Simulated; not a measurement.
# InP3: Re on a In site, part 2 of 3

Aim: put Re on a In site into a supercell of InP3 (R-3m host), relax it, and see where its spin, its levels and any extra charge sit.

DFT PBE, scalar-relativistic, plane waves, PAW. The steps go on from the part before.

## (3) Relaxing the defect cell

Atoms within 3.2 Å of the site are nudged at random by about 0.03 Å, and the nearest get small starting moments, so that symmetry and spin can break.

input.yaml, as its differences from that of step 2:

```diff
@@ -6,3 +6,3 @@
   atoms:
-    - { symbol: In, position: [0.13775, 0.13775, 0.13775] }
+    - { symbol: Re, position: [0.1385209111, 0.1367499554, 0.1422679514], spin: 0.5 }
     - { symbol: In, position: [0.13775, 0.13775, 0.63775] }
@@ -46,5 +46,5 @@
     - { symbol: P, position: [0.6207, 0.89815, 0.89815] }
-    - { symbol: P, position: [0.10185, 0.3793, 0.10185] }
+    - { symbol: P, position: [0.0990322144, 0.3792278176, 0.1023742664], spin: 0.5 }
     - { symbol: P, position: [0.10185, 0.3793, 0.60185] }
-    - { symbol: P, position: [0.10185, 0.8793, 0.10185] }
+    - { symbol: P, position: [0.1022413081, 0.8823694909, 0.1016469571] }
     - { symbol: P, position: [0.10185, 0.8793, 0.60185] }
@@ -54,3 +54,3 @@
     - { symbol: P, position: [0.60185, 0.8793, 0.60185] }
-    - { symbol: P, position: [0.3793, 0.10185, 0.10185] }
+    - { symbol: P, position: [0.3799164508, 0.1009650477, 0.1037738081], spin: 0.5 }
     - { symbol: P, position: [0.3793, 0.10185, 0.60185] }
@@ -58,3 +58,3 @@
     - { symbol: P, position: [0.3793, 0.60185, 0.60185] }
-    - { symbol: P, position: [0.8793, 0.10185, 0.10185] }
+    - { symbol: P, position: [0.8739315161, 0.1039295474, 0.096819428] }
     - { symbol: P, position: [0.8793, 0.10185, 0.60185] }
@@ -62,4 +62,4 @@
     - { symbol: P, position: [0.8793, 0.60185, 0.60185] }
-    - { symbol: P, position: [0.10185, 0.10185, 0.3793] }
-    - { symbol: P, position: [0.10185, 0.10185, 0.8793] }
+    - { symbol: P, position: [0.1049771264, 0.1003546034, 0.3783118428], spin: 0.5 }
+    - { symbol: P, position: [0.1069038531, 0.0992783134, 0.8819954933] }
     - { symbol: P, position: [0.10185, 0.60185, 0.3793] }
@@ -70,2 +70,4 @@
     - { symbol: P, position: [0.60185, 0.60185, 0.8793] }
+magnetization:
+  spin_polarized: true
 basis:
@@ -83,5 +85,10 @@
   stress: false
-  eigenvalues: true
+  eigenvalues: false
   bader: false
-  write_density: true
+  write_density: false
   volumetric_format: npy
+  populations: true
+relax:
+  adjacent_minimum: "off"
+  max_steps: 30
+  f_tol: 0.05
```

Launch:

```console
dft run input.yaml --threads 8 --pin off --max-ram 16384MiB --backend cpu --events-out ev --progress --plain --runs-dir out
```

What it wrote:

```text
settings of this run that can trade accuracy for cost: output.eigenvalues: false. Do not mix this run's numbers with those of runs without the same settings; the input reference describes each key
Warning: RAYON_NUM_THREADS=8 ignored (pool sized by the plan → 8); use --threads N
Engine: dft, aarch64-unknown-linux-gnu
Pseudopotentials: kind: paw
Pseudopotential: Re, paw, valence charge 15, recommended cutoff 420 eV (normal), Re.paw
Pseudopotential: In, paw, valence charge 13, recommended cutoff 420 eV (normal), In.paw
Pseudopotential: P, paw, valence charge 5, recommended cutoff 420 eV (normal), P.paw
Functional definition: PBE
  parameter kappa = 0.804
  parameter beta = 0.06672455060314922
  exchange = pbe_x(kappa = kappa, mu = beta*pi^2/3)
  correlation = pbe_c(beta = beta)
Crystal: 64 atoms, lattice volume = 1266.695 Å³
Basis set: ecut = 420 eV, 24701 PW (Γ), exchange–correlation on 150×150×150 points (8 copies of the dense FFT grid, shifted against one another)
Bands: 290, of which v1, the nominal top of the filled ones, is band 225 counted from 1 (224 counted from 0)
Symmetry: 1 space group operations
Space group: P1 (ITA 1), of the structure as read, at distance tolerance 1.1e-4 Å
Magnetic group: BNS 1.1 (UNI 1), of the structure as read, at distance tolerance 1.1e-4 Å
k-points: 14 of 27 (time reversal used)
Non-local potential: Re, projectors of the file, l = 0: 3, l = 1: 2, l = 2: 2, l = 3: 1
Non-local potential: In, projectors of the file, l = 0: 2, l = 1: 2, l = 2: 2, l = 3: 2
Non-local potential: P, projectors of the file, l = 0: 2, l = 1: 2, l = 2: 2
PAW form: soft (Blöchl's): semilocal exchange-correlation on the pseudo side does not see the compensation charge
PAW one-centre angular grid: Re, 590 points (default); XC on 64 Gauss nodes
PAW one-centre angular grid: In, 590 points (default); XC on 64 Gauss nodes
PAW one-centre angular grid: P, 110 points (default); XC on 64 Gauss nodes
Initial density: superposition of atomic densities (chi_scale 0.1, normalization cell)
Starting moments: Σ|m| = 2 μB on 4 of 64 sites
Initial wavefunctions: pseudopotential atomic-orbital guess
Functional: x = pbe(κ = 0.804, μ = 0.2195149727645171), c = pbe(β = 0.06672455060314922)
SCF iter   1: F=—  HF=-131113.289214 eV  |F-HF|=—  |Δ(HF+E_count)|=         —  Δρ=1.95e-2 (↑1.95e-2 ↓1.92e-2)  dr2=2.33e1  dr2_m=8.31e-2  M=1.224 μB ∫|m|=1.329 μB  β_m=0.30  ethr=3.10e-3  ⟨swp⟩=8.6  Hψ=41034  notcnv=0  defer=544
Mixer restart at iter 1: flushing history
preconditioner: auto → Kerker (q_TF=auto, 2.296 Å⁻¹)  [metal: Δε(μ)=0.012 eV  Ē_g=11.045 eV  σ=0.050 eV  W_gap=0.14  n_scr=256 (ndim 8)  ℏωp=21.9 eV  f_vac=0.000  D(μ)=11.29/eV (n_scr^D=32)]
spin=Collinear: Kerker preconditioning applied to the charge; magnetization (m = ρ↑ − ρ↓) channel mixes plain (no charge-response kernel on spin).
SCF iter   2: F=—  HF=-131111.372221 eV  |F-HF|=—  |Δ(HF+E_count)|=    1.92e0  Δρ=1.49e-2 (↑1.49e-2 ↓1.47e-2)  dr2=1.32e1  dr2_m=4.90e-2  M=1.205 μB ∫|m|=1.302 μB  β_m=0.65  ethr=3.10e-3  ⟨swp⟩=1.0  Hψ=9354  notcnv=0  defer=970
SCF iter   3: F=—  HF=-131110.269583 eV  |F-HF|=—  |Δ(HF+E_count)|=    1.10e0  Δρ=2.72e-3 (↑2.72e-3 ↓2.24e-3)  dr2=8.92e-1  dr2_m=1.31e-2  M=1.519 μB ∫|m|=1.563 μB  β_m=0.82  ethr=2.94e-3  ⟨swp⟩=2.8  Hψ=11219  notcnv=0  defer=1598
SCF iter   4: F=—  HF=-131110.283862 eV  |F-HF|=—  |Δ(HF+E_count)|=   1.43e-2  Δρ=1.93e-3 (↑1.10e-3 ↓1.93e-3)  dr2=1.21e-1  dr2_m=1.32e-2  M=1.828 μB ∫|m|=1.910 μB  β_m=0.86  ethr=1.98e-4  ⟨swp⟩=3.2  Hψ=14042  notcnv=0  defer=1612
SCF iter   5: F=—  HF=-131110.508655 eV  |F-HF|=—  |Δ(HF+E_count)|=         —  Δρ=4.85e-3 (↑2.69e-3 ↓4.85e-3)  dr2=3.36e-1  dr2_m=1.54e-1  M=2.616 μB ∫|m|=2.777 μB  β_m=0.86  ethr=2.70e-5  ⟨swp⟩=2.9  Hψ=14826  notcnv=0  defer=1612
SCF iter   6: F=—  HF=-131110.502901 eV  |F-HF|=—  |Δ(HF+E_count)|=   5.75e-3  Δρ=2.13e-3 (↑1.40e-3 ↓2.13e-3)  dr2=8.92e-2  dr2_m=3.18e-2  M=2.758 μB ∫|m|=2.983 μB  β_m=0.93  ethr=2.70e-5  ⟨swp⟩=3.0  Hψ=15075  notcnv=0  defer=1612
SCF iter   7: F=—  HF=-131110.497134 eV  |F-HF|=—  |Δ(HF+E_count)|=   5.77e-3  Δρ=5.13e-4 (↑2.72e-4 ↓5.13e-4)  dr2=6.32e-3  dr2_m=1.30e-3  M=2.786 μB ∫|m|=3.099 μB  β_m=0.97  ethr=1.98e-5  ⟨swp⟩=2.2  Hψ=15229  notcnv=0  defer=1606
SCF iter   8: F=—  HF=-131110.498216 eV  |F-HF|=—  |Δ(HF+E_count)|=   1.08e-3  Δρ=1.29e-4 (↑7.18e-5 ↓1.29e-4)  dr2=1.76e-3  dr2_m=4.68e-5  M=2.771 μB ∫|m|=3.077 μB  β_m=0.98  ethr=1.40e-6  ⟨swp⟩=3.0  Hψ=15145  notcnv=0  defer=1606
SCF iter   9: F=—  HF=-131110.498291 eV  |F-HF|=—  |Δ(HF+E_count)|=   7.49e-5  Δρ=6.37e-5 (↑2.92e-5 ↓6.37e-5)  dr2=4.05e-4  dr2_m=1.33e-5  M=2.769 μB ∫|m|=3.078 μB  β_m=0.99  ethr=3.90e-7  ⟨swp⟩=2.0  Hψ=9166  notcnv=0  defer=1606
SCF iter  10: F=—  HF=-131110.498279 eV  |F-HF|=—  |Δ(HF+E_count)|=   1.20e-5  Δρ=2.09e-5 (↑1.25e-5 ↓2.09e-5)  dr2=2.35e-5  dr2_m=1.58e-6  M=2.764 μB ∫|m|=3.074 μB  β_m=1.00  ethr=8.99e-8  ⟨swp⟩=2.1  Hψ=10219  notcnv=0  defer=1606
SCF iter  11: F=-131110.498275 eV  HF=-131110.498281 eV  |F-HF|=5.61e-6  |Δ(HF+E_count)|=   2.26e-6  Δρ=9.00e-6 (↑4.91e-6 ↓9.00e-6)  dr2=7.16e-6  dr2_m=1.25e-7  M=2.763 μB ∫|m|=3.073 μB  ethr=5.22e-9  ⟨swp⟩=2.0  Hψ=26434  notcnv=0
SCF 1 converged in 11 iterations: F = -131110.498275 eV  dr2 = 7.16e-6
relax step   1: F+E_penalty+E_count = -131110.49827529 eV  Δ(F+E_penalty+E_count) = +0.000e0 eV  max|allowed force component| = 1.774e0 eV/Å  Δτ_max = 0.0000 Å  (11 SCF iters, dr2 threshold 6.25e-5 eV, accepted)
Initial density: handed on by an earlier stage of this run
Starting moments: Σ|m| = 2 μB on 4 of 64 sites; this step starts from the density that it was given
Initial wavefunctions: those handed on with the density
iter 1 solved again at ethr=3.10e-4 eV; its pass at ethr=3.10e-3 eV (dr2=1.40e0 eV) is discarded
SCF iter   1: F=—  HF=-131111.871799 eV  |F-HF|=—  |Δ(HF+E_count)|=         —  Δρ=5.82e-3 (↑4.33e-3 ↓5.82e-3)  dr2=1.50e0  dr2_m=1.95e-1  M=2.250 μB ∫|m|=2.481 μB  β_m=0.30  ethr=3.10e-4  ⟨swp⟩=2.0  Hψ=29889  notcnv=0  defer=1505
preconditioner: auto → Kerker (q_TF=auto, 2.296 Å⁻¹)  [metal: Δε(μ)=0.001 eV  Ē_g=11.389 eV  σ=0.050 eV  W_gap=0.01  n_scr=256 (ndim 8)  ℏωp=21.9 eV  f_vac=0.000  D(μ)=12.09/eV (n_scr^D=44)]
spin=Collinear: Kerker preconditioning applied to the charge; magnetization (m = ρ↑ − ρ↓) channel mixes plain (no charge-response kernel on spin).
SCF iter   2: F=—  HF=-131111.907083 eV  |F-HF|=—  |Δ(HF+E_count)|=   3.53e-2  Δρ=4.37e-3 (↑3.24e-3 ↓4.37e-3)  dr2=1.02e0  dr2_m=1.09e-1  M=2.219 μB ∫|m|=2.442 μB  β_m=0.65  ethr=3.10e-4  ⟨swp⟩=2.4  Hψ=8455  notcnv=0  defer=1532
SCF iter   3: F=—  HF=-131111.793504 eV  |F-HF|=—  |Δ(HF+E_count)|=   1.14e-1  Δρ=1.38e-3 (↑5.88e-4 ↓1.38e-3)  dr2=5.64e-2  dr2_m=5.16e-3  M=2.223 μB ∫|m|=2.426 μB  β_m=0.82  ethr=2.27e-4  ⟨swp⟩=4.0  Hψ=14901  notcnv=0  defer=1607
SCF iter   4: F=—  HF=-131111.855672 eV  |F-HF|=—  |Δ(HF+E_count)|=   6.22e-2  Δρ=4.69e-4 (↑2.29e-4 ↓4.69e-4)  dr2=4.27e-3  dr2_m=9.81e-4  M=2.328 μB ∫|m|=2.534 μB  β_m=0.91  ethr=1.25e-5  ⟨swp⟩=3.0  Hψ=15569  notcnv=0  defer=1624
SCF iter   5: F=—  HF=-131111.855673 eV  |F-HF|=—  |Δ(HF+E_count)|=   6.74e-7  Δρ=7.91e-5 (↑7.03e-5 ↓7.91e-5)  dr2=1.35e-3  dr2_m=9.01e-6  M=2.348 μB ∫|m|=2.561 μB  β_m=0.96  ethr=9.49e-7  ⟨swp⟩=2.8  Hψ=14848  notcnv=0  defer=1624
SCF iter   6: F=—  HF=-131111.855718 eV  |F-HF|=—  |Δ(HF+E_count)|=   4.47e-5  Δρ=2.65e-5 (↑2.59e-5 ↓2.65e-5)  dr2=1.81e-4  dr2_m=6.43e-7  M=2.353 μB ∫|m|=2.569 μB  β_m=0.98  ethr=2.99e-7  ⟨swp⟩=2.1  Hψ=9996  notcnv=0  defer=1624
SCF iter   7: F=—  HF=-131111.855711 eV  |F-HF|=—  |Δ(HF+E_count)|=   6.77e-6  Δρ=3.37e-5 (↑1.70e-5 ↓3.37e-5)  dr2=1.70e-4  dr2_m=1.31e-6  M=2.355 μB ∫|m|=2.572 μB  β_m=0.99  ethr=4.02e-8  ⟨swp⟩=2.4  Hψ=14420  notcnv=0  defer=1624
SCF iter   8: F=-131111.855700 eV  HF=-131111.855703 eV  |F-HF|=3.63e-6  |Δ(HF+E_count)|=   7.62e-6  Δρ=5.57e-6 (↑3.26e-6 ↓5.57e-6)  dr2=4.66e-6  dr2_m=6.29e-8  M=2.358 μB ∫|m|=2.575 μB  ethr=2.22e-8  ⟨swp⟩=2.9  Hψ=19255  notcnv=0
SCF 2 converged in 8 iterations: F = -131111.855700 eV  dr2 = 4.66e-6
relax step   2: F+E_penalty+E_count = -131111.85569984 eV  Δ(F+E_penalty+E_count) = -1.357e0 eV  max|allowed force component| = 8.792e-1 eV/Å  Δτ_max = 0.1948 Å  (8 SCF iters, dr2 threshold 1.00e-4 eV, accepted)
SCF iter   1: F=—  HF=-131112.201418 eV  |F-HF|=—  |Δ(HF+E_count)|=         —  Δρ=3.93e-3 (↑3.39e-3 ↓3.93e-3)  dr2=4.43e-1  dr2_m=8.62e-2  M=1.965 μB ∫|m|=2.130 μB  β_m=0.30  ethr=2.48e-3  ⟨swp⟩=7.5  Hψ=20559  notcnv=0  defer=436
preconditioner: auto → Kerker (q_TF=auto, 2.296 Å⁻¹)  [metal: Δε(μ)=0.012 eV  Ē_g=11.395 eV  σ=0.050 eV  W_gap=0.13  n_scr=256 (ndim 8)  ℏωp=21.9 eV  f_vac=0.000  D(μ)=18.18/eV (n_scr^D=86)]
spin=Collinear: Kerker preconditioning applied to the charge; magnetization (m = ρ↑ − ρ↓) channel mixes plain (no charge-response kernel on spin).
SCF iter   2: F=—  HF=-131112.201058 eV  |F-HF|=—  |Δ(HF+E_count)|=   3.60e-4  Δρ=3.12e-3 (↑2.51e-3 ↓3.12e-3)  dr2=3.30e-1  dr2_m=5.21e-2  M=1.945 μB ∫|m|=2.104 μB  β_m=0.61  ethr=9.85e-5  ⟨swp⟩=2.0  Hψ=10247  notcnv=0  defer=1546
SCF iter   3: F=—  HF=-131112.167258 eV  |F-HF|=—  |Δ(HF+E_count)|=   3.38e-2  Δρ=6.25e-4 (↑5.81e-4 ↓6.25e-4)  dr2=2.46e-2  dr2_m=4.97e-4  M=1.829 μB ∫|m|=1.968 μB  β_m=0.66  ethr=7.34e-5  ⟨swp⟩=3.0  Hψ=14807  notcnv=0  defer=1630
SCF iter   4: F=—  HF=-131112.194101 eV  |F-HF|=—  |Δ(HF+E_count)|=   2.68e-2  Δρ=3.68e-4 (↑2.70e-4 ↓3.68e-4)  dr2=8.51e-3  dr2_m=2.28e-4  M=1.861 μB ∫|m|=1.997 μB  β_m=0.83  ethr=5.46e-6  ⟨swp⟩=3.0  Hψ=14975  notcnv=0  defer=1628
SCF iter   5: F=—  HF=-131112.198064 eV  |F-HF|=—  |Δ(HF+E_count)|=   3.96e-3  Δρ=1.21e-4 (↑7.65e-5 ↓1.21e-4)  dr2=1.01e-3  dr2_m=3.65e-5  M=1.879 μB ∫|m|=2.014 μB  β_m=0.91  ethr=1.89e-6  ⟨swp⟩=2.8  Hψ=14595  notcnv=0  defer=1628
SCF iter   6: F=—  HF=-131112.198051 eV  |F-HF|=—  |Δ(HF+E_count)|=   1.29e-5  Δρ=2.17e-5 (↑2.17e-5 ↓2.02e-5)  dr2=6.23e-5  dr2_m=4.69e-7  M=1.883 μB ∫|m|=2.017 μB  β_m=0.96  ethr=2.24e-7  ⟨swp⟩=2.6  Hψ=14553  notcnv=0  defer=1628
SCF iter   7: F=—  HF=-131112.198052 eV  |F-HF|=—  |Δ(HF+E_count)|=   1.49e-6  Δρ=1.13e-5 (↑1.13e-5 ↓1.10e-5)  dr2=2.09e-5  dr2_m=2.26e-7  M=1.885 μB ∫|m|=2.019 μB  β_m=0.95  ethr=1.38e-8  ⟨swp⟩=2.2  Hψ=14405  notcnv=0  defer=1628
SCF iter   8: F=-131112.198048 eV  HF=-131112.198051 eV  |F-HF|=3.43e-6  |Δ(HF+E_count)|=   8.46e-7  Δρ=5.76e-6 (↑5.76e-6 ↓4.68e-6)  dr2=4.16e-6  dr2_m=6.08e-8  M=1.885 μB ∫|m|=2.020 μB  ethr=4.65e-9  ⟨swp⟩=2.0  Hψ=19784  notcnv=0
SCF 3 converged in 8 iterations: F = -131112.198048 eV  dr2 = 4.16e-6
relax step   3: F+E_penalty+E_count = -131112.19804791 eV  Δ(F+E_penalty+E_count) = -3.423e-1 eV  max|allowed force component| = 8.737e-1 eV/Å  Δτ_max = 0.1948 Å  (8 SCF iters, dr2 threshold 4.83e-5 eV, accepted)
[... 15 lines left out ...]
relax step   4: F+E_penalty+E_count = -131112.30556097 eV  Δ(F+E_penalty+E_count) = -1.075e-1 eV  max|allowed force component| = 2.606e-1 eV/Å  Δτ_max = 0.0723 Å  (10 SCF iters, dr2 threshold 1.00e-4 eV, accepted)
[... 12 lines left out ...]
relax step   5: F+E_penalty+E_count = -131112.32547122 eV  Δ(F+E_penalty+E_count) = -1.991e-2 eV  max|allowed force component| = 1.171e-1 eV/Å  Δτ_max = 0.0311 Å  (8 SCF iters, dr2 threshold 6.04e-6 eV, accepted)
SCF iter   1: F=—  HF=-131112.330444 eV  |F-HF|=—  |Δ(HF+E_count)|=         —  Δρ=2.74e-4 (↑2.74e-4 ↓2.71e-4)  dr2=2.75e-3  dr2_m=3.19e-5  M=0.003 μB ∫|m|=0.006 μB  β_m=0.65  ethr=5.78e-6  ⟨swp⟩=5.1  Hψ=17537  notcnv=0  defer=1642
preconditioner: auto → Kerker (q_TF=auto, 2.278 Å⁻¹)  [metal: Δε(μ)=0.055 eV  Ē_g=11.406 eV  σ=0.050 eV  W_gap=0.46  n_scr=256 (ndim 8)  ℏωp=21.9 eV  f_vac=0.000  D(μ)=21.23/eV (n_scr^D=98)]
spin=Collinear: Kerker preconditioning applied to the charge; magnetization (m = ρ↑ − ρ↓) channel mixes plain (no charge-response kernel on spin).
SCF iter   2: F=—  HF=-131112.328832 eV  |F-HF|=—  |Δ(HF+E_count)|=   1.61e-3  Δρ=1.20e-4 (↑1.20e-4 ↓1.19e-4)  dr2=7.33e-4  dr2_m=5.49e-6  M=0.003 μB ∫|m|=0.004 μB  β_m=0.65  ethr=6.11e-7  ⟨swp⟩=2.0  Hψ=12654  notcnv=0  defer=1642
SCF iter   3: F=—  HF=-131112.328742 eV  |F-HF|=—  |Δ(HF+E_count)|=   8.99e-5  Δρ=2.15e-5 (↑2.15e-5 ↓2.05e-5)  dr2=6.57e-5  dr2_m=8.47e-8  M=0.002 μB ∫|m|=0.003 μB  β_m=0.82  ethr=1.63e-7  ⟨swp⟩=2.1  Hψ=12872  notcnv=0  defer=1642
SCF iter   4: F=—  HF=-131112.328754 eV  |F-HF|=—  |Δ(HF+E_count)|=   1.17e-5  Δρ=8.93e-6 (↑8.93e-6 ↓7.81e-6)  dr2=1.19e-5  dr2_m=2.45e-8  M=0.002 μB ∫|m|=0.002 μB  β_m=0.91  ethr=1.46e-8  ⟨swp⟩=2.1  Hψ=14408  notcnv=0  defer=1642
SCF iter   5: F=—  HF=-131112.328757 eV  |F-HF|=—  |Δ(HF+E_count)|=   3.61e-6  Δρ=5.54e-6 (↑5.54e-6 ↓4.71e-6)  dr2=6.69e-6  dr2_m=5.81e-9  M=0.001 μB ∫|m|=0.001 μB  β_m=0.96  ethr=2.63e-9  ⟨swp⟩=2.8  Hψ=12569  notcnv=0  defer=1642
SCF iter   6: F=—  HF=-131112.328756 eV  |F-HF|=—  |Δ(HF+E_count)|=   1.77e-6  Δρ=2.65e-6 (↑2.36e-6 ↓2.65e-6)  dr2=8.45e-7  dr2_m=2.64e-9  M=0.001 μB ∫|m|=0.001 μB  β_m=0.92  ethr=1.49e-9  ⟨swp⟩=3.0  Hψ=15088  notcnv=0  defer=1642
SCF iter   7: F=—  HF=-131112.328756 eV  |F-HF|=—  |Δ(HF+E_count)|=   7.14e-7  Δρ=1.91e-6 (↑1.39e-6 ↓1.91e-6)  dr2=4.67e-7  dr2_m=1.39e-9  M=0.001 μB ∫|m|=0.001 μB  β_m=0.96  ethr=1.88e-10  ⟨swp⟩=2.6  Hψ=14532  notcnv=0  defer=1642
SCF iter   8: F=—  HF=-131112.328757 eV  |F-HF|=—  |Δ(HF+E_count)|=   4.05e-7  Δρ=1.22e-6 (↑8.40e-7 ↓1.22e-6)  dr2=2.47e-7  dr2_m=8.59e-10  M=0.000 μB ∫|m|=0.001 μB  β_m=0.98  ethr=1.04e-10  ⟨swp⟩=3.0  Hψ=14913  notcnv=0  defer=1642
SCF iter   9: F=—  HF=-131112.328757 eV  |F-HF|=—  |Δ(HF+E_count)|=   6.48e-8  Δρ=3.50e-7 (↑2.02e-7 ↓3.50e-7)  dr2=1.34e-8  dr2_m=4.06e-10  M=0.000 μB ∫|m|=0.000 μB  β_m=0.99  ethr=5.49e-11  ⟨swp⟩=3.0  Hψ=14991  notcnv=0  defer=1642
SCF iter  10: F=-131112.328757 eV  HF=-131112.328757 eV  |F-HF|=6.17e-9  |Δ(HF+E_count)|=  4.66e-10  Δρ=2.49e-7 (↑2.49e-7 ↓1.49e-7)  dr2=6.82e-9  dr2_m=7.04e-11  M=0.000 μB ∫|m|=0.000 μB  ethr=2.97e-12  ⟨swp⟩=2.0  Hψ=26090  notcnv=0
the starting moments were not kept: the SCF closed with an absolute magnetisation of 2.6e-4 μB, where they sum to 2 μB in size (4 sites). That is at most 0.1 of that sum. Measured as dr2_m measures the in/out step, that magnetisation stands 2.4e-9 eV from none, at or under the dr2_threshold of 1.0e-7 eV: it is no larger than a step whose dr2_m would equal this threshold.
SCF 6 converged in 10 iterations: F = -131112.328757 eV  dr2 = 6.82e-9
relax step   6: F+E_penalty+E_count = -131112.32875680 eV  Δ(F+E_penalty+E_count) = -3.286e-3 eV  max|allowed force component| = 9.012e-2 eV/Å  Δτ_max = 0.0126 Å  (10 SCF iters, accepted)
SCF iter   1: F=—  HF=-131112.330586 eV  |F-HF|=—  |Δ(HF+E_count)|=         —  Δρ=1.18e-4 (↑1.18e-4 ↓1.13e-4)  dr2=7.13e-4  dr2_m=1.21e-5  M=-0.004 μB ∫|m|=0.007 μB  β_m=0.65  ethr=1.24e-6  ⟨swp⟩=5.0  Hψ=16805  notcnv=0  defer=1642
preconditioner: auto → Kerker (q_TF=auto, 2.278 Å⁻¹)  [metal: Δε(μ)=0.053 eV  Ē_g=11.407 eV  σ=0.050 eV  W_gap=0.44  n_scr=256 (ndim 8)  ℏωp=21.9 eV  f_vac=0.000  D(μ)=20.88/eV (n_scr^D=98)]
spin=Collinear: Kerker preconditioning applied to the charge; magnetization (m = ρ↑ − ρ↓) channel mixes plain (no charge-response kernel on spin).
SCF iter   2: F=—  HF=-131112.329322 eV  |F-HF|=—  |Δ(HF+E_count)|=   1.26e-3  Δρ=5.24e-5 (↑5.24e-5 ↓5.08e-5)  dr2=1.81e-4  dr2_m=2.45e-6  M=-0.004 μB ∫|m|=0.005 μB  β_m=0.65  ethr=1.59e-7  ⟨swp⟩=2.0  Hψ=10889  notcnv=0  defer=1642
SCF iter   3: F=—  HF=-131112.329330 eV  |F-HF|=—  |Δ(HF+E_count)|=   8.01e-6  Δρ=1.10e-5 (↑1.10e-5 ↓9.67e-6)  dr2=1.35e-5  dr2_m=5.72e-8  M=-0.003 μB ∫|m|=0.003 μB  β_m=0.82  ethr=4.01e-8  ⟨swp⟩=2.0  Hψ=10738  notcnv=0  defer=1642
SCF iter   4: F=—  HF=-131112.329337 eV  |F-HF|=—  |Δ(HF+E_count)|=   7.06e-6  Δρ=5.68e-6 (↑5.68e-6 ↓4.22e-6)  dr2=6.70e-6  dr2_m=1.58e-8  M=-0.002 μB ∫|m|=0.003 μB  β_m=0.91  ethr=2.99e-9  ⟨swp⟩=3.0  Hψ=14714  notcnv=0  defer=1642
SCF iter   5: F=—  HF=-131112.329336 eV  |F-HF|=—  |Δ(HF+E_count)|=   1.16e-6  Δρ=2.37e-6 (↑2.28e-6 ↓2.37e-6)  dr2=8.36e-7  dr2_m=8.43e-9  M=-0.001 μB ∫|m|=0.002 μB  β_m=0.96  ethr=1.49e-9  ⟨swp⟩=3.0  Hψ=14914  notcnv=0  defer=1642
SCF iter   6: F=—  HF=-131112.329336 eV  |F-HF|=—  |Δ(HF+E_count)|=   2.50e-7  Δρ=1.91e-6 (↑1.01e-6 ↓1.91e-6)  dr2=3.57e-7  dr2_m=4.02e-9  M=-0.001 μB ∫|m|=0.001 μB  β_m=0.98  ethr=1.86e-10  ⟨swp⟩=2.3  Hψ=14448  notcnv=0  defer=1642
SCF iter   7: F=—  HF=-131112.329337 eV  |F-HF|=—  |Δ(HF+E_count)|=   3.43e-7  Δρ=1.31e-6 (↑6.62e-7 ↓1.31e-6)  dr2=2.39e-7  dr2_m=2.51e-9  M=-0.001 μB ∫|m|=0.001 μB  β_m=0.99  ethr=7.94e-11  ⟨swp⟩=2.9  Hψ=14720  notcnv=0  defer=1642
SCF iter   8: F=—  HF=-131112.329337 eV  |F-HF|=—  |Δ(HF+E_count)|=   4.28e-8  Δρ=5.24e-7 (↑2.97e-7 ↓5.24e-7)  dr2=2.39e-8  dr2_m=1.24e-9  M=-0.001 μB ∫|m|=0.001 μB  β_m=0.99  ethr=5.31e-11  ⟨swp⟩=2.9  Hψ=13391  notcnv=0  defer=1642
```

Wall time 57 min (8 threads of Arm Neoverse V1, shared host).

```tsv
step	energy from step 1 (eV)	largest force component (eV/Å)
1	0.000	1.774
2	-1.357	0.879
3	-1.700	0.874
4	-1.807	0.261
5	-1.827	0.117
6	-1.830	0.090
```

The walk ended before the forces met the tolerance; the lowest geometry on it is used below, as a partly relaxed defect.

(Continued in part 3 of 3.)
